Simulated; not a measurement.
# TaO3: symmetry broken, then relaxed

The task, for TaO3: disturb the structure and relax it again.

Method: DFT r2SCAN, scalar-relativistic, plane waves, PAW.

2 further runs of the same task are left out: 2 set aside as unsound or not needed.

## Step 1: Starting point

The structure is cubic, space group Pm-3m (No. 221). The conventional cell has a = 3.928 Å, b = 3.928 Å, c = 3.928 Å, α = 90.00°, β = 90.00°, γ = 90.00°. Ta (site symmetry m-3m) is surrounded by 6 O at 1.96 Å. O (site symmetry 4/mmm) is surrounded by 2 Ta at 1.96 Å.

As a file:

```cif
data_structure
_symmetry_space_group_name_H-M 'Pm-3m'
_symmetry_Int_Tables_number 221
_cell_length_a 3.9276
_cell_length_b 3.9276
_cell_length_c 3.9276
_cell_angle_alpha 90.000
_cell_angle_beta 90.000
_cell_angle_gamma 90.000
_cell_volume 60.59
loop_
_atom_site_label
_atom_site_type_symbol
_atom_site_symmetry_multiplicity
_atom_site_Wyckoff_symbol
_atom_site_fract_x
_atom_site_fract_y
_atom_site_fract_z
_atom_site_occupancy
Ta1 Ta 1 b 0.50000 0.50000 0.50000 1
O1 O 3 c 0.00000 0.50000 0.50000 1
```

It goes back to an entry of the Materials Project, which need not be the stable form.

It is built from the cell relaxed beforehand with the same method (15.15 Å³/atom).

## Step 2: Zero of the scan

Input file input.yaml:

```yaml
crystal:
  lattice:
    - [-3.9276404729, 0.0, 0.0]
    - [0.0, 3.9276404729, 3.9276404729]
    - [0.0, 3.9276404729, -3.9276404729]
  atoms:
    - { symbol: Ta, position: [0.5, 0.5, 0.0] }
    - { symbol: Ta, position: [0.5, 0.0, 0.5] }
    - { symbol: O, position: [0.0, 0.5, 0.0], spin: 0.38 }
    - { symbol: O, position: [0.0, 0.0, 0.5], spin: 0.38 }
    - { symbol: O, position: [0.5, 0.75, 0.75], spin: 0.38 }
    - { symbol: O, position: [0.5, 0.25, 0.25], spin: 0.38 }
    - { symbol: O, position: [0.5, 0.75, 0.25], spin: 0.38 }
    - { symbol: O, position: [0.5, 0.25, 0.75], spin: 0.38 }
basis:
  ecutwfc: 500
kpoints:
  mp_grid: { grid: [8, 6, 6] }
hamiltonian:
  xc: r2scan
scf:
  occupations: { method: gaussian, width: 0.15 }
output:
  forces: true
  stress: true
  eigenvalues: true
  populations: true
  write_density: true
  write_potential: true
  elf: true
  volumetric_format: npy
magnetization:
  spin_polarized: true
```

Command:

```console
> dft run input.yaml --threads 2 --pin off --max-ram 5120MiB --backend cpu --events-out ev --progress --plain --runs-dir out
```

The log of the run:

```text
Warning: RAYON_NUM_THREADS=2 ignored (pool sized by the plan → 2); use --threads N
Engine: dft, x86_64-unknown-linux-gnu
Pseudopotentials: kind: paw
Pseudopotential: Ta, paw, valence charge 13, recommended cutoff 500 eV (meta_gga), Ta.paw
Pseudopotential: O, paw, valence charge 6, recommended cutoff 500 eV (meta_gga), O.paw
Functional definition: r2SCAN
  parameter k0 = 0.174
  parameter k1 = 0.065
  parameter a1 = 4.9479
  exchange = r2scan_x(k0 = k0, k1 = k1, a1 = a1)
  correlation = r2scan_c
Crystal: 8 atoms, lattice volume = 121.178 Å³
Basis set: ecut = 500 eV, 3067 PW (Γ), exchange–correlation on 120×180×180 points (64 copies of the dense FFT grid, shifted against one another)
Bands: 41, of which v1, the nominal top of the filled ones, is band 31 counted from 1 (30 counted from 0)
Symmetry: 32 space group operations
Space group: Pm-3m (ITA 221), of the structure as read, at distance tolerance 4.9e-5 Å
Magnetic group: BNS 221.92 (UNI 1594), of the structure as read, at distance tolerance 4.9e-5 Å
k-points: 50 of 288
Non-local potential: Ta, projectors of the file, l = 0: 3, l = 1: 2, l = 2: 2, l = 3: 1
Non-local potential: O, projectors of the file, l = 0: 2, l = 1: 2, l = 2: 1
PAW form: soft (Blöchl's): semilocal exchange-correlation on the pseudo side does not see the compensation charge
PAW frozen core: Ta, regenerated for the run's functional (the file was generated under x = pbe(κ = 0.804, μ = 0.2195149727645171), c = pbe(β = 0.06672455060314922))
PAW frozen core: O, regenerated for the run's functional (the file was generated under x = pbe(κ = 0.804, μ = 0.2195149727645171), c = pbe(β = 0.06672455060314922))
PAW one-centre angular grid: Ta, 590 points (default); XC on 160 Gauss nodes
PAW one-centre angular grid: O, 302 points (default); XC on 160 Gauss nodes
Initial density: superposition of atomic densities (chi_scale 0.1, normalization cell, long waves kept (reshape's long-wave potential 0.00 eV rms))
Starting moments: Σ|m| = 2.28 μB on 6 of 8 sites
Initial wavefunctions: pseudopotential atomic-orbital guess
Functional: x = r2scan, c = r2scan; τ floored in thin density (d = 2e-4 eV/Å³)
SCF iter   1: F=—  HF=-23291.633449 eV  |F-HF|=—  |Δ(HF+E_count)|=         —  Δρ=3.93e-2 (↑2.46e-2 ↓3.93e-2)  dr2=4.34e0  dr2_τ=1.09e-1  dr2_m=1.21e-1  M=1.825 μB ∫|m|=2.333 μB  β_m=1.00  ethr=3.10e-3  ⟨swp⟩=5.2  Hψ=16361  notcnv=0
Mixer restart at iter 1: flushing history
preconditioner: auto → Kerker (q_TF=auto, 2.440 Å⁻¹)  [metal: Δε(μ)=0.004 eV  Ē_g=12.083 eV  σ=0.150 eV  W_gap=0.01  n_scr=30 (ndim 8)  ℏωp=22.9 eV  f_vac=0.126  D(μ)=3.86/eV (n_scr^D=30)]
spin=Collinear: Kerker preconditioning applied to the charge; magnetization (m = ρ↑ − ρ↓) channel mixes plain (no charge-response kernel on spin).
SCF iter   2: F=—  HF=-23295.236408 eV  |F-HF|=—  |Δ(HF+E_count)|=    3.60e0  Δρ=2.30e-2 (↑2.18e-2 ↓2.30e-2)  dr2=1.98e0  dr2_τ=1.34e-2  dr2_m=2.19e-2  M=1.977 μB ∫|m|=2.634 μB  β_m=1.00  ethr=3.10e-3  ⟨swp⟩=2.0  Hψ=5502  notcnv=0  defer=297  κ⁻¹=1.0e0(r=1)
SCF iter   3: F=—  HF=-23300.221823 eV  |F-HF|=—  |Δ(HF+E_count)|=    4.99e0  Δρ=1.51e-2 (↑1.49e-2 ↓1.51e-2)  dr2=1.03e0  dr2_τ=5.73e-3  dr2_m=4.40e-4  M=2.000 μB ∫|m|=2.740 μB  β_m=0.97  ethr=3.10e-3  ⟨swp⟩=1.5  Hψ=4396  notcnv=0  defer=297  κ⁻¹=7.5e-2(r=2)
SCF iter   4: F=—  HF=-23303.359819 eV  |F-HF|=—  |Δ(HF+E_count)|=    3.14e0  Δρ=8.68e-3 (↑8.68e-3 ↓8.54e-3)  dr2=3.81e-1  dr2_τ=1.76e-3  dr2_m=3.96e-4  M=2.000 μB ∫|m|=2.661 μB  β_m=1.00  ethr=1.66e-3  ⟨swp⟩=2.2  Hψ=6837  notcnv=0  defer=297  κ⁻¹=2.9e-2(r=3)
SCF iter   5: F=—  HF=-23303.678123 eV  |F-HF|=—  |Δ(HF+E_count)|=   3.18e-1  Δρ=5.53e-3 (↑5.53e-3 ↓5.30e-3)  dr2=8.02e-2  dr2_τ=1.67e-3  dr2_m=1.75e-3  M=2.000 μB ∫|m|=2.594 μB  β_m=1.00  ethr=6.15e-4  ⟨swp⟩=2.0  Hψ=7000  notcnv=0  defer=293  κ⁻¹=4.7e-3(r=4)
SCF iter   6: F=—  HF=-23303.710797 eV  |F-HF|=—  |Δ(HF+E_count)|=         —  Δρ=2.62e-3 (↑2.37e-3 ↓2.62e-3)  dr2=2.70e-2  dr2_τ=4.05e-4  dr2_m=5.07e-4  M=2.000 μB ∫|m|=2.643 μB  β_m=1.00  ethr=1.29e-4  ⟨swp⟩=1.1  Hψ=4410  notcnv=0  defer=273
Mixer restart at iter 6: flushing history
SCF iter   7: F=—  HF=-23303.720164 eV  |F-HF|=—  |Δ(HF+E_count)|=   9.37e-3  Δρ=1.84e-3 (↑1.77e-3 ↓1.84e-3)  dr2=1.96e-2  dr2_τ=1.91e-4  dr2_m=1.53e-5  M=2.000 μB ∫|m|=2.633 μB  β_m=1.00  ethr=4.35e-5  ⟨swp⟩=1.0  Hψ=4148  notcnv=0  defer=273  κ⁻¹=1.0e0(r=1)
SCF iter   8: F=—  HF=-23303.732074 eV  |F-HF|=—  |Δ(HF+E_count)|=   1.19e-2  Δρ=7.49e-4 (↑7.49e-4 ↓7.41e-4)  dr2=7.41e-3  dr2_τ=1.74e-5  dr2_m=4.70e-5  M=2.000 μB ∫|m|=2.624 μB  β_m=1.00  ethr=3.16e-5  ⟨swp⟩=1.0  Hψ=4103  notcnv=0  defer=273  κ⁻¹=4.1e-2(r=2)
SCF iter   9: F=—  HF=-23303.733908 eV  |F-HF|=—  |Δ(HF+E_count)|=   1.83e-3  Δρ=7.08e-4 (↑7.08e-4 ↓6.77e-4)  dr2=2.82e-3  dr2_τ=2.57e-5  dr2_m=1.67e-6  M=2.000 μB ∫|m|=2.629 μB  β_m=1.00  ethr=1.19e-5  ⟨swp⟩=1.0  Hψ=4109  notcnv=0  defer=273  κ⁻¹=1.5e-2(r=3)
SCF iter  10: F=—  HF=-23303.735870 eV  |F-HF|=—  |Δ(HF+E_count)|=   1.96e-3  Δρ=3.05e-4 (↑3.05e-4 ↓2.28e-4)  dr2=2.98e-4  dr2_τ=5.55e-6  dr2_m=1.52e-5  M=2.000 μB ∫|m|=2.633 μB  β_m=1.00  ethr=4.56e-6  ⟨swp⟩=2.1  Hψ=5695  notcnv=0  defer=273  κ⁻¹=7.0e-3(r=4)
SCF iter  11: F=—  HF=-23303.736413 eV  |F-HF|=—  |Δ(HF+E_count)|=   5.43e-4  Δρ=1.40e-4 (↑1.40e-4 ↓1.23e-4)  dr2=4.43e-5  dr2_τ=1.85e-6  dr2_m=1.25e-6  M=2.000 μB ∫|m|=2.628 μB  β_m=1.00  ethr=4.80e-7  ⟨swp⟩=2.3  Hψ=6388  notcnv=0  defer=273  κ⁻¹=1.5e-3(r=5)
SCF iter  12: F=—  HF=-23303.736521 eV  |F-HF|=—  |Δ(HF+E_count)|=   1.09e-4  Δρ=6.41e-5 (↑6.41e-5 ↓5.71e-5)  dr2=7.79e-6  dr2_τ=4.14e-7  dr2_m=4.12e-7  M=2.000 μB ∫|m|=2.626 μB  β_m=1.00  ethr=7.14e-8  ⟨swp⟩=2.1  Hψ=5719  notcnv=0  defer=273  κ⁻¹=2.4e-4(r=6)
SCF iter  13: F=—  HF=-23303.736543 eV  |F-HF|=—  |Δ(HF+E_count)|=   2.19e-5  Δρ=3.37e-5 (↑3.22e-5 ↓3.37e-5)  dr2=2.91e-6  dr2_τ=9.18e-8  dr2_m=4.78e-8  M=2.000 μB ∫|m|=2.627 μB  β_m=1.00  ethr=1.26e-8  ⟨swp⟩=2.3  Hψ=6142  notcnv=0  defer=273  κ⁻¹=7.6e-5(r=7)
SCF iter  14: F=—  HF=-23303.736554 eV  |F-HF|=—  |Δ(HF+E_count)|=   1.09e-5  Δρ=1.23e-5 (↑7.42e-6 ↓1.23e-5)  dr2=2.16e-7  dr2_τ=8.41e-9  dr2_m=4.30e-8  M=2.000 μB ∫|m|=2.627 μB  β_m=1.00  ethr=4.69e-9  ⟨swp⟩=2.1  Hψ=6655  notcnv=0  defer=273  κ⁻¹=1.0e-5(r=8)
SCF iter  15: F=—  HF=-23303.736555 eV  |F-HF|=—  |Δ(HF+E_count)|=   9.98e-7  Δρ=4.47e-6 (↑4.47e-6 ↓4.44e-6)  dr2=4.72e-8  dr2_τ=2.35e-9  dr2_m=2.52e-9  M=2.000 μB ∫|m|=2.627 μB  β_m=1.00  ethr=3.49e-10  ⟨swp⟩=2.1  Hψ=6650  notcnv=0  defer=273  κ⁻¹=2.7e-6(r=8)
SCF iter  16: F=-23303.736555 eV  HF=-23303.736555 eV  |F-HF|=1.04e-7  |Δ(HF+E_count)|=   2.40e-7  Δρ=3.72e-6 (↑3.33e-6 ↓3.72e-6)  dr2=4.17e-8  dr2_τ=1.21e-9  dr2_m=2.35e-10  M=2.000 μB ∫|m|=2.627 μB  ethr=7.61e-11  ⟨swp⟩=12.1  Hψ=26078  notcnv=0
SCF 1 converged in 16 iterations: F = -23303.736555 eV  dr2 = 4.17e-8
this state was not tested for a lower state beside it, because the mixer in use, unlike msr1, does not test its closes by its own steps (another_mixer; see scf.mixing.algorithm and scf.lower_state_search)
SCF converged after 16 iterations
Magnetization: 2.0000 μB (32.0000 up, 30.0000 down)
Absolute magnetization: 2.6269 μB (∫|ρ↑−ρ↓|, with the PAW one-centre terms)
Spin contamination: 0.0300 ħ² per cell (⟨S²⟩ above its minimum at these occupations)
Per-site moments (μB) at R_I (Å): [(-0.05798920554197942, 0.810075847535625), (-0.0579892055419794, 0.810075847535625), (0.35271908742244695, 0.810075847535625), (0.35271908742244706, 0.810075847535625), (0.34655360973827665, 0.810075847535625), (0.3465536097382763, 0.810075847535625), (0.3465536097382762, 0.810075847535625), (0.3465536097382763, 0.810075847535625)]
Free energy (F): -23303.736555 eV
Harris-Foulkes:  -23303.736555 eV  (|F-HF|=1.04e-7)
Internal energy: -23303.704428 eV  (E = F + TS)
E sigma→0 (E₀):  -23303.720492 eV
Entropy (-TS):   -0.032128 eV (-4.016 meV/atom)
Fermi energy:    4.046879 eV
--- Per-component energies (eV) ---
  E_band       = -741.806202
  E_kinetic    = 1772.703527
  E_local      = -5107.582998  (includes V_loc(G=0)·N_el)
  E_nonlocal   = 314.672167
  E_hartree    = 1871.870218
  E_xc         = -841.351327
  E_vxc        = -1067.844497  (∫ρ·V_xc dr)
  E_paw        = -17805.007102  (= ΣΔE_a)
  E_vpaw       = -461.226415  (= ΣTr[D̂ρ^β])
  E_aug_tail   = 0.005875  (compensation charges beyond the density's cutoff)
  E_vtau       = 63.724594  (kinetic-family band-sum trace: ∫τ·v_τ [+ j·A + Jᵃ·Aᵃ] dr)
  E_ewald      = -3507.310582
  E_core_change = -1.704206  (= ΣΔE_core)
  E_smearing   = -0.032128  (= −TS)
  E_closure    = 0.000000  (closes the sum)
  Σ components = -23303.736555   (vs F -23303.736555, Δ=0.00e0)
--- Forces (eV/Å), atoms counted from 1 ---
  atom   1  Ta     0.00000000    -0.00000000     0.00000000
  atom   2  Ta     0.00000000     0.00000000     0.00000000
  atom   3  O      0.00000000    -0.00000000    -0.00000000
  atom   4  O      0.00000000    -0.00000000    -0.00000000
  atom   5  O      0.00000000     0.00000000     0.00000000
  atom   6  O      0.00000000     0.00000000    -0.00000000
  atom   7  O      0.00000000     0.00000000     0.00000000
  atom   8  O      0.00000000     0.00000000     0.00000000
  max |Σ_I F_I| component: 1.47e-28 eV/Å
--- Stress (GPa, compression-positive) ---
       -0.034416      -0.000000      -0.000000
       -0.000000      -0.072243       0.000000
        0.000000      -0.000000      -0.072243
  P = ⅓ Tr σ = -0.0596 GPa (-0.596 kbar)
--- Band table (eV; the first three rows and the last of 100) ---
  k-point 0 ↑: bands = ["-64.8417", "-64.8404", "-30.7936", "-30.7936", "-30.6736", "-30.6705", "-30.6705", "-30.6646", "-14.9183", "-14.4873", "-14.2992", "-14.2798", "-13.1796", "-13.1796", "-1.7437", "-1.5810", "-0.5522", "1.2718", "1.2718", "1.3284", "1.3352", "1.3352", "2.0793", "2.0793", "2.2840", "2.6812", "2.6812", "2.6859", "3.0420", "3.0557", "3.0557", "3.6639", "7.4658", "7.4658", "7.4694", "10.0202", "10.0202", "11.2005", "11.5162", "11.9279", "11.9340"]
  k-point 1 ↑: bands = ["-64.8416", "-64.8405", "-30.7857", "-30.7855", "-30.6790", "-30.6789", "-30.6730", "-30.6652", "-14.8548", "-14.4953", "-14.2719", "-14.2148", "-13.2928", "-13.2642", "-1.5235", "-1.3477", "-0.4140", "1.1748", "1.2314", "1.2763", "1.3252", "1.3436", "2.0963", "2.1005", "2.3195", "2.4660", "2.5537", "2.6928", "2.7805", "2.8383", "2.9686", "3.5734", "7.6416", "7.6675", "7.8225", "9.8402", "9.8639", "11.2508", "11.4201", "12.0899", "12.4056"]
  k-point 2 ↑: bands = ["-64.8414", "-64.8408", "-30.7637", "-30.7633", "-30.7021", "-30.7017", "-30.6713", "-30.6669", "-14.7082", "-14.5226", "-14.1632", "-14.0319", "-13.5806", "-13.4856", "-0.9136", "-0.7303", "0.0060", "0.7108", "0.7711", "1.2880", "1.3162", "1.5507", "1.6842", "2.1460", "2.1667", "2.2342", "2.4223", "2.4246", "2.4739", "2.7915", "2.8459", "3.3414", "8.1086", "8.1812", "8.6435", "9.3633", "9.4328", "10.5490", "11.9611", "12.5188", "12.9106"]
  k-point 49 ↓: bands = ["-64.9093", "-64.9093", "-30.8887", "-30.8887", "-30.8845", "-30.8845", "-30.7631", "-30.7631", "-13.7402", "-13.7402", "-12.4224", "-12.4224", "-12.4064", "-12.4064", "-1.5849", "-1.5849", "-1.4201", "-1.4201", "-0.0012", "-0.0012", "1.9525", "1.9525", "1.9616", "1.9616", "2.6093", "2.6093", "3.0158", "3.0158", "3.0222", "3.0222", "4.7644", "4.7644", "10.2271", "10.2271", "10.2318", "10.2318", "11.7133", "11.7133", "13.2454", "13.2454", "15.1165"]
--- Löwdin populations: 8 sites ---
  site symbol       q [e]    m [muB]
     0     Ta     11.1301    -0.1913
     1     Ta     11.1301    -0.1913
     2      O      6.5775     0.4061
     3      O      6.5775     0.4061
     4      O      6.5811     0.3984
     5      O      6.5811     0.3984
     6      O      6.5811     0.3984
     7      O      6.5811     0.3984
  spilling = 0.004203 (of n_electrons = 62.000000)
```

Run time: 37 s. Hardware: 2 threads of Intel Xeon Platinum 8488C (Sapphire Rapids), shared host; peak memory 0.93 GiB.

Per atom:

```
atom  moment in the atom's sphere (μB)  Löwdin electrons
 Ta1                             -0.06             11.13
 Ta2                             -0.06             11.13
  O3                              0.35              6.58
  O4                              0.35              6.58
  O5                              0.35              6.58
  O6                              0.35              6.58
  O7                              0.35              6.58
  O8                              0.35              6.58
```

The Löwdin counts miss 0.26 of the 62 electrons, which the atomic orbitals do not span, so they are no charges.

Density in a lattice plane of the grid's cell (edges 5.55 and 5.55 Å, at 0.500 of the third edge), which holds Ta and O.

Ten even steps from ' ' (0.02 e/Å³) to '@' (7.62 e/Å³):
```
                ..::==++++++==::..              
                ....--======--....              
        ..::--::..................::--::..      
      ..--**##**--..          ..--**##**--..    
      ..==%%@@%%==..          ..==%%@@%%==..    
      ..--**##**--..          ..--**##**--..    
..........::--::..              ..::--::........
====--....                              ....--==
++++==::..                              ..::==++
--++++--..                              ..--++++
++++==::..                              ..::==++
====--....                              ....--==
..........::--::..              ..::--::........
      ..--**##**--..          ..--**##**--..    
      ..==%%@@%%==..          ..==%%@@%%==..    
      ..--**##**--..          ..--**##**--..    
        ..::--::..................::--::..      
                ....--======--....              
                ..::==++++++==::..              
                ..--++++--++++--..              
```
Columns run along the first of these edges and rows up along the second, over one cell in 24 and 20 even steps from the bottom left corner. Atoms in the plane (fractional): Ta at (0.50, 1.00), Ta at (1.00, 0.50), O at (0.75, 0.75), O at (0.25, 0.25), O at (0.75, 0.25), O at (0.25, 0.75).

ELF in the same plane.

Ten even steps from '0' (0.00) to '9' (0.82):
```
000123322686368622332100
003578873378887337887530
015899998434643489999851
027998689841114898689972
027995259972027995259972
114898689972027998689841
643489999851015899998434
887337887530003578873378
368622332100000123322686
027831000000000000013872
368622332100000123322686
887337887530003578873378
643489999851015899998434
114898689972027998689841
027995259972027995259972
027998689841114898689972
015899998434643489999851
003578873378887337887530
000123322686368622332100
000000013872027831000000
```
Columns run along the first of these edges and rows up along the second, over one cell in 24 and 20 even steps from the bottom left corner. Atoms in the plane (fractional): Ta at (0.50, 1.00), Ta at (1.00, 0.50), O at (0.75, 0.75), O at (0.25, 0.25), O at (0.75, 0.25), O at (0.25, 0.75).

Both are smooth fields of the valence electrons: close to the nuclei they are not physical.

Spin density (up less down) in a lattice plane of the grid's cell (edges 5.55 and 5.55 Å, at 0.500 of the third edge), which holds Ta and O.

Ten even steps from '0' (-0.02 e/Å³) to '9' (0.55 e/Å³):
```
000000000000000000000000
000000000000000000000000
000123200000000000232100
000148610000000001684100
000137973100000137973100
000001684100000148610000
000000232100000123200000
000000000000000000000000
000000000000000000000000
000000000000000000000000
000000000000000000000000
000000000000000000000000
000000232100000123200000
000001684100000148610000
000137973100000137973100
000148610000000001684100
000123200000000000232100
000000000000000000000000
000000000000000000000000
000000000000000000000000
```
Columns run along the first of these edges and rows up along the second, over one cell in 24 and 20 even steps from the bottom left corner. Atoms in the plane (fractional): Ta at (0.50, 1.00), Ta at (1.00, 0.50), O at (0.75, 0.75), O at (0.25, 0.25), O at (0.75, 0.25), O at (0.25, 0.75).

Maxima of ELF outside the ion cores: 0.85 in the shell around O, 0.6 Å from O.

The cell is repeated 2 times, 8 atoms in all. The reference gives a free energy of -23303.7366 eV, pressure -0.06 GPa, largest force 0.000 eV/Å and gap on the mesh none (metal).

## Step 3: The disturbance

Atom 1 moved 0.45 Å. Displacements in the unstrained cell, with the mean shift removed:

```csv
atom,ux (Å),uy (Å),uz (Å)
Ta1,0.134,0.363,0.071
Ta2,-0.019,-0.052,-0.010
O3,-0.019,-0.052,-0.010
O4,-0.019,-0.052,-0.010
O5,-0.019,-0.052,-0.010
O6,-0.019,-0.052,-0.010
O7,-0.019,-0.052,-0.010
O8,-0.019,-0.052,-0.010
```

(Part 1 of 4 ends here.)
